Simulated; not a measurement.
# C3H4ClFSi: a spread of methods and bases

Aim: run C3H4ClFSi under a spread of inputs, and see what each costs and gives.

Computed with an electronic-structure code, Gaussian basis. Level: the settings change from run to run.

## 1. The relaxed structure

The structure was relaxed beforehand with PBE0-D4 in a triple-zeta def2 set.

SMILES `C#C[Si](C)(F)Cl`, 10 atoms, charge 0, spin multiplicity 1.

Atoms are counted from 1 here; the program's logs count them from 0.

Bond lengths: C1–C2 1.205 Å, C1–H7 1.066 Å, C2–Si3 1.814 Å, Si3–C4 1.839 Å, Si3–F5 1.590 Å, Si3–Cl6 2.041 Å, C4–H8 1.092 Å, C4–H9 1.092 Å, C4–H10 1.093 Å. Angles: C2–C1–H7 179.6°, C1–C2–Si3 178.0°, C2–Si3–C4 112.7°, C2–Si3–F5 107.9°, C2–Si3–Cl6 108.4°, C4–Si3–F5 109.8°, C4–Si3–Cl6 110.7°, F5–Si3–Cl6 107.2°, Si3–C4–H8 110.5°, Si3–C4–H9 110.3°, Si3–C4–H10 110.1°, H8–C4–H9 108.6°, H8–C4–H10 108.8°, H9–C4–H10 108.5°.

Coordinates:

```xyz
10

C    -2.4121   -0.9000    0.5078
C    -1.4533   -0.2367    0.2020
Si    0.0259    0.7170   -0.2352
C     1.5667   -0.2835   -0.1500
F    -0.1717    1.2752   -1.7108
Cl    0.1429    2.3310    1.0084
H    -3.2648   -1.4809    0.7771
H     2.4323    0.3247   -0.4208
H     1.7139   -0.6672    0.8616
H     1.5033   -1.1306   -0.8371
```

## 2. B97M-V/6-31++G**

Options: atoms shaken by 0.03 Å.

File in.yaml:

```yaml
crystal:
  periodic: [false, false, false]
  atoms:
    - {symbol: C, position_ang: [-2.361737, -0.867280, 0.517602]}
    - {symbol: C, position_ang: [-1.353653, -0.308836, 0.243382]}
    - {symbol: Si, position_ang: [0.011820, 0.736481, -0.246736]}
    - {symbol: C, position_ang: [1.530201, -0.287058, -0.125699]}
    - {symbol: F, position_ang: [-0.196111, 1.273796, -1.683976]}
    - {symbol: Cl, position_ang: [0.211382, 2.305756, 1.025044]}
    - {symbol: H, position_ang: [-3.273819, -1.485474, 0.821636]}
    - {symbol: H, position_ang: [2.442753, 0.322326, -0.436113]}
    - {symbol: H, position_ang: [1.743312, -0.647751, 0.871006]}
    - {symbol: H, position_ang: [1.485670, -1.117974, -0.809917]}
basis:
  gaussian: {orbitals: "6-31++G**"}
hamiltonian: {xc: {name: B97M-V}}
output: {forces: true}
```

The run is started by

```bash
dft run in.yaml --threads 4 --pin off --events-out ev --progress --plain --max-ram 10444MiB
```

The program printed, shortened:

```text
Functional definition: B97M-V
  name "B97M-V"
  cite "Mardirossian & Head-Gordon, J. Chem. Phys. 142, 074111 (2015) doi:10.1063/1.4907719"
  cite "Becke, J. Chem. Phys. 107, 8554 (1997) doi:10.1063/1.475007"
  cite "Vydrov & Van Voorhis, J. Chem. Phys. 133, 244103 (2010) doi:10.1063/1.3521275"
  # Of w^i u^j: cxij and so on, Table III.
[...]
  gx(w, u) = cx00 + cx01*u + cx02*u^2 + (cx10 + cx11*u)*w
  gss(w, u) = css00 + css02*u^2 + css10*w + (css32*w^3 + css42*w^4)*u^2
  gos(w, u) = cos00 + cos01*u + cos03*u^3 + cos10*w + cos32*w^3*u^2
[...]
      + integral(e_c_pw_mod_opposite_spin*gos(b97_w_opposite, b97_u_opposite)) + vv10(b, c)
1443 factors; their error is unknown
[...]
mean field -26288.43002738 eV, -966.0819845684 hartree, gradient 5.6e-5 eV, S^2 0.000000; 0 other end points of the search recorded, 0 dependent functions left out
[...]
reference -26288.43017256 eV, -966.0819899037 hartree; 31, 31 occupied and 115, 115 virtual orbitals, 1443 factors
Total energy: -26288.43017256 eV, -966.0819899037 hartree
Atom 0 at    -2.361737    -0.867280     0.517602 Å, force    -4.983374    -3.343505     1.639778 eV/Å
Atom 1 at    -1.353653    -0.308836     0.243382 Å, force     2.056164     1.902063    -0.856490 eV/Å
Atom 2 at     0.011820     0.736481    -0.246736 Å, force     0.974136    -1.352933     2.133134 eV/Å
Atom 3 at     1.530201    -0.287058    -0.125699 Å, force     1.686315     1.328204    -0.742296 eV/Å
Atom 4 at    -0.196111     1.273796    -1.683976 Å, force    -0.365090     0.824859    -2.033124 eV/Å
Atom 5 at     0.211382     2.305756     1.025044 Å, force    -0.133050     0.423645     0.182086 eV/Å
Atom 6 at    -3.273819    -1.485474     0.821636 Å, force     2.099975     1.477677    -0.737161 eV/Å
Atom 7 at     2.442753     0.322326    -0.436113 Å, force    -1.097806    -0.697867     0.365173 eV/Å
Atom 8 at     1.743312    -0.647751     0.871006 Å, force    -0.170526    -0.109358     0.254631 eV/Å
Atom 9 at     1.485670    -1.117974    -0.809917 Å, force    -0.066744    -0.452785    -0.205731 eV/Å
Dipole moment:    -0.059821    -0.457315     0.081741 e Å
```

It took 8 s on 4 threads of Arm Neoverse V1, shared host; peak memory 0.29 GiB.

Largest force 6.221 eV/Å, dipole 2.25 D.

## 3. B2PLYP/6-31G

Set apart from the defaults: relativity set to none, the search for lower states set to light.

File in.yaml:

```yaml
crystal:
  periodic: [false, false, false]
  atoms:
    - {symbol: C, position_ang: [-2.412071, -0.900035, 0.507784]}
    - {symbol: C, position_ang: [-1.453338, -0.236750, 0.201958]}
    - {symbol: Si, position_ang: [0.025895, 0.716988, -0.235212]}
    - {symbol: C, position_ang: [1.566739, -0.283496, -0.150004]}
    - {symbol: F, position_ang: [-0.171701, 1.275218, -1.710829]}
    - {symbol: Cl, position_ang: [0.142917, 2.331027, 1.008404]}
    - {symbol: H, position_ang: [-3.264815, -1.480923, 0.777131]}
    - {symbol: H, position_ang: [2.432274, 0.324741, -0.420808]}
    - {symbol: H, position_ang: [1.713887, -0.667242, 0.861566]}
    - {symbol: H, position_ang: [1.503313, -1.130628, -0.837087]}
basis:
  gaussian: {orbitals: 6-31G}
hamiltonian: {xc: {name: B2PLYP}, pseudopotentials: {relativity: none}}
scf: {lower_state_search: light}
```

Launched as before.

The program printed, shortened:

```text
Functional definition: B2PLYP
  name "B2PLYP"
  cite "Grimme, J. Chem. Phys. 124, 034108 (2006) doi:10.1063/1.2148954"
  cite "Becke, Phys. Rev. A 38, 3098 (1988) doi:10.1103/PhysRevA.38.3098"
  cite "Lee, Yang & Parr, Phys. Rev. B 37, 785 (1988) doi:10.1103/PhysRevB.37.785"
[...]
864 factors; integrals over basis functions are off by at most 2.1e-4 eV
[...]
mean field -26270.44297855 eV, -965.4209727161 hartree, gradient 3.6e-6 eV, S^2 0.000000; 0 other end points of the search recorded, 0 dependent functions left out
14 core orbitals not correlated: weight in the atoms' cores, before any rotation towards them, 1.000 or more for the frozen orbitals, at most 0.000 for the correlated occupied ones
reference -26270.44313695 eV, -965.4209785371 hartree; 17, 17 occupied and 39, 39 virtual orbitals, 864 factors
second order -16.52877490 eV of doubles, -0.00000000 eV of singles
Total energy: -26274.90590618 eV, -965.5849822811 hartree
```

It took 1.2 s on 4 threads of Arm Neoverse V1, shared host.

## 4. RPBE/pcseg-2

Options: multiplicity 3, the search for lower states set to off.

in.yaml, as its differences from that of step 3:

```diff
@@ -14,4 +14,6 @@
 basis:
-  gaussian: {orbitals: 6-31G}
-hamiltonian: {xc: {name: B2PLYP}, pseudopotentials: {relativity: none}}
-scf: {lower_state_search: light}
+  gaussian: {orbitals: pcseg-2}
+magnetization: {spin_polarized: true, initial_magnetization: 2}
+hamiltonian: {xc: {name: RPBE}}
+scf: {lower_state_search: off}
+output: {forces: true}
```

Launched as before.

The program printed, shortened:

```text
Functional definition: RPBE
  name "RPBE"
  cite "Hammer, Hansen & Nørskov, Phys. Rev. B 59, 7413 (1999) doi:10.1103/PhysRevB.59.7413"
  cite "Perdew, Burke & Ernzerhof, Phys. Rev. Lett. 77, 3865 (1996) doi:10.1103/PhysRevLett.77.3865"
[...]
1371 factors; their error is unknown
[...]
mean field -26291.62604698 eV, -966.1994361222 hartree, gradient 2.5e-6 eV, S^2 2.005834; 0 other end points of the search recorded, 0 dependent functions left out
[...]
reference -26291.62609879 eV, -966.1994380265 hartree; 32, 30 occupied and 212, 214 virtual orbitals, 1371 factors
Total energy: -26291.62609879 eV, -966.1994380265 hartree
Atom 0 at    -2.412071    -0.900035     0.507784 Å, force    -9.023686    -6.112593     2.957792 eV/Å
Atom 1 at    -1.453338    -0.236750     0.201958 Å, force     9.323243     6.152564    -3.012490 eV/Å
Atom 2 at     0.025895     0.716988    -0.235212 Å, force    -0.754753    -1.204340     0.578046 eV/Å
Atom 3 at     1.566739    -0.283496    -0.150004 Å, force     0.164297    -0.197821     0.057242 eV/Å
Atom 4 at    -0.171701     1.275218    -1.710829 Å, force    -0.020563     0.706451    -1.048799 eV/Å
Atom 5 at     0.142917     2.331027     1.008404 Å, force     0.053503     0.884184     0.443720 eV/Å
Atom 6 at    -3.264815    -1.480923     0.777131 Å, force    -0.097525    -0.065880     0.038429 eV/Å
Atom 7 at     2.432274     0.324741    -0.420808 Å, force     0.208272     0.108082    -0.066513 eV/Å
Atom 8 at     1.713887    -0.667242     0.861566 Å, force     0.100570    -0.094764     0.205645 eV/Å
Atom 9 at     1.503313    -1.130628    -0.837087 Å, force     0.046642    -0.175884    -0.153072 eV/Å
Dipole moment:    -0.043945    -0.485098     0.167949 e Å
Checks for a lower state left out: stability, starts, cluster_reference, orbital_swaps, neighbouring_geometries, increment
```

Run time: 4.4 s. Hardware: 4 threads of Arm Neoverse V1, shared host; peak memory 0.34 GiB.

Largest force 11.569 eV/Å, dipole 2.47 D, ⟨S²⟩ 2.006.

## 5. RPBE/def2-SVP

Set apart from the defaults: relativity set to scalar, the search for lower states set to light.

in.yaml, as its differences from that of step 4:

```diff
@@ -14,6 +14,5 @@
 basis:
-  gaussian: {orbitals: pcseg-2}
-magnetization: {spin_polarized: true, initial_magnetization: 2}
-hamiltonian: {xc: {name: RPBE}}
-scf: {lower_state_search: off}
+  gaussian: {orbitals: def2-SVP}
+hamiltonian: {xc: {name: RPBE}, pseudopotentials: {relativity: scalar}}
+scf: {lower_state_search: light}
 output: {forces: true}
```

The command is unchanged.

The program printed, shortened:

```text
Functional definition: RPBE
  name "RPBE"
  cite "Hammer, Hansen & Nørskov, Phys. Rev. B 59, 7413 (1999) doi:10.1103/PhysRevB.59.7413"
  cite "Perdew, Burke & Ernzerhof, Phys. Rev. Lett. 77, 3865 (1996) doi:10.1103/PhysRevLett.77.3865"
[...]
1245 factors; their error is unknown
[...]
mean field -26334.04575359 eV, -967.7583315873 hartree, gradient 4.5e-5 eV, S^2 0.000000; 0 other end points of the search recorded, 0 dependent functions left out
[...]
reference -26334.04578821 eV, -967.7583328594 hartree; 31, 31 occupied and 81, 81 virtual orbitals, 1245 factors
Total energy: -26334.04578821 eV, -967.7583328594 hartree
Relativity: scalar
Atom 0 at    -2.412071    -0.900035     0.507784 Å, force    -1.612512    -1.117618     0.504127 eV/Å
Atom 1 at    -1.453338    -0.236750     0.201958 Å, force     1.622918     1.112722    -0.504312 eV/Å
Atom 2 at     0.025895     0.716988    -0.235212 Å, force     0.123970    -0.622482     1.097634 eV/Å
Atom 3 at     1.566739    -0.283496    -0.150004 Å, force    -0.015448    -0.006424     0.005558 eV/Å
Atom 4 at    -0.171701     1.275218    -1.710829 Å, force    -0.232711     0.674073    -1.825061 eV/Å
Atom 5 at     0.142917     2.331027     1.008404 Å, force     0.058167     0.680315     0.530889 eV/Å
Atom 6 at    -3.264815    -1.480923     0.777131 Å, force    -0.515603    -0.350326     0.161595 eV/Å
Atom 7 at     2.432274     0.324741    -0.420808 Å, force     0.471111     0.299387    -0.137333 eV/Å
Atom 8 at     1.713887    -0.667242     0.861566 Å, force     0.109246    -0.218388     0.518193 eV/Å
Atom 9 at     1.503313    -1.130628    -0.837087 Å, force    -0.009139    -0.451258    -0.351290 eV/Å
Dipole moment:     0.051166    -0.434745     0.121257 e Å
```

It took 1.2 s on 4 threads of Arm Neoverse V1, shared host.

Largest force 2.031 eV/Å, dipole 2.18 D.

## 6. rPW86-PBE/def2-TZVPD

Options: atoms shaken by 0.08 Å, D4 dispersion, relativity set to none.

File in.yaml:

```yaml
crystal:
  periodic: [false, false, false]
  atoms:
    - {symbol: C, position_ang: [-2.606545, -0.893181, 0.523917]}
    - {symbol: C, position_ang: [-1.367296, -0.224528, 0.204947]}
    - {symbol: Si, position_ang: [0.045393, 0.772012, -0.123547]}
    - {symbol: C, position_ang: [1.575946, -0.198280, -0.174155]}
    - {symbol: F, position_ang: [-0.220763, 1.149736, -1.697590]}
    - {symbol: Cl, position_ang: [0.117748, 2.358273, 1.024555]}
    - {symbol: H, position_ang: [-3.297310, -1.548492, 0.806608]}
    - {symbol: H, position_ang: [2.375419, 0.321003, -0.413851]}
    - {symbol: H, position_ang: [1.640641, -0.664148, 0.810468]}
    - {symbol: H, position_ang: [1.651202, -1.186443, -0.607165]}
basis:
  gaussian: {orbitals: def2-TZVPD}
hamiltonian: {xc: {name: rPW86-PBE}, dispersion: d4, pseudopotentials: {relativity: none}}
```

Launched as before.

The program printed:

```text
Functional definition: rPW86-PBE
  name "rPW86-PBE"
  cite "Murray, Lee & Langreth, J. Chem. Theory Comput. 5, 2754 (2009) doi:10.1021/ct900365q"
  cite "Perdew, Burke & Ernzerhof, Phys. Rev. Lett. 77, 3865 (1996) doi:10.1103/PhysRevLett.77.3865"
  parent pbe
  exchange = rpw86_x
  correlation = pbe_c
1478 factors; their error is unknown
mean field evaluation 1: about -26311.0441 eV, gradient 8.4e1 eV
mean field evaluation 2: about -26285.3808 eV, gradient 1.3e2 eV
mean field evaluation 4: about -26322.1266 eV, gradient 4.0e1 eV
mean field evaluation 8: about -26325.9355 eV, gradient 5.2e-1 eV
mean field evaluation 16: about -26325.9059 eV, gradient 2.6e-3 eV
mean field -26325.90594032 eV, -967.4591989669 hartree, gradient 1.5e-5 eV, S^2 0.000000; 0 other end points of the search recorded, 0 dependent functions left out
reference -26325.90609427 eV, -967.4592046244 hartree; 31, 31 occupied and 245, 245 virtual orbitals, 1478 factors
Total energy: -26326.20197743 eV, -967.4700781299 hartree
```

Run time: 8.5 s. Hardware: 4 threads of Arm Neoverse V1, shared host; peak memory 0.48 GiB.

[end of part 1 of 2]
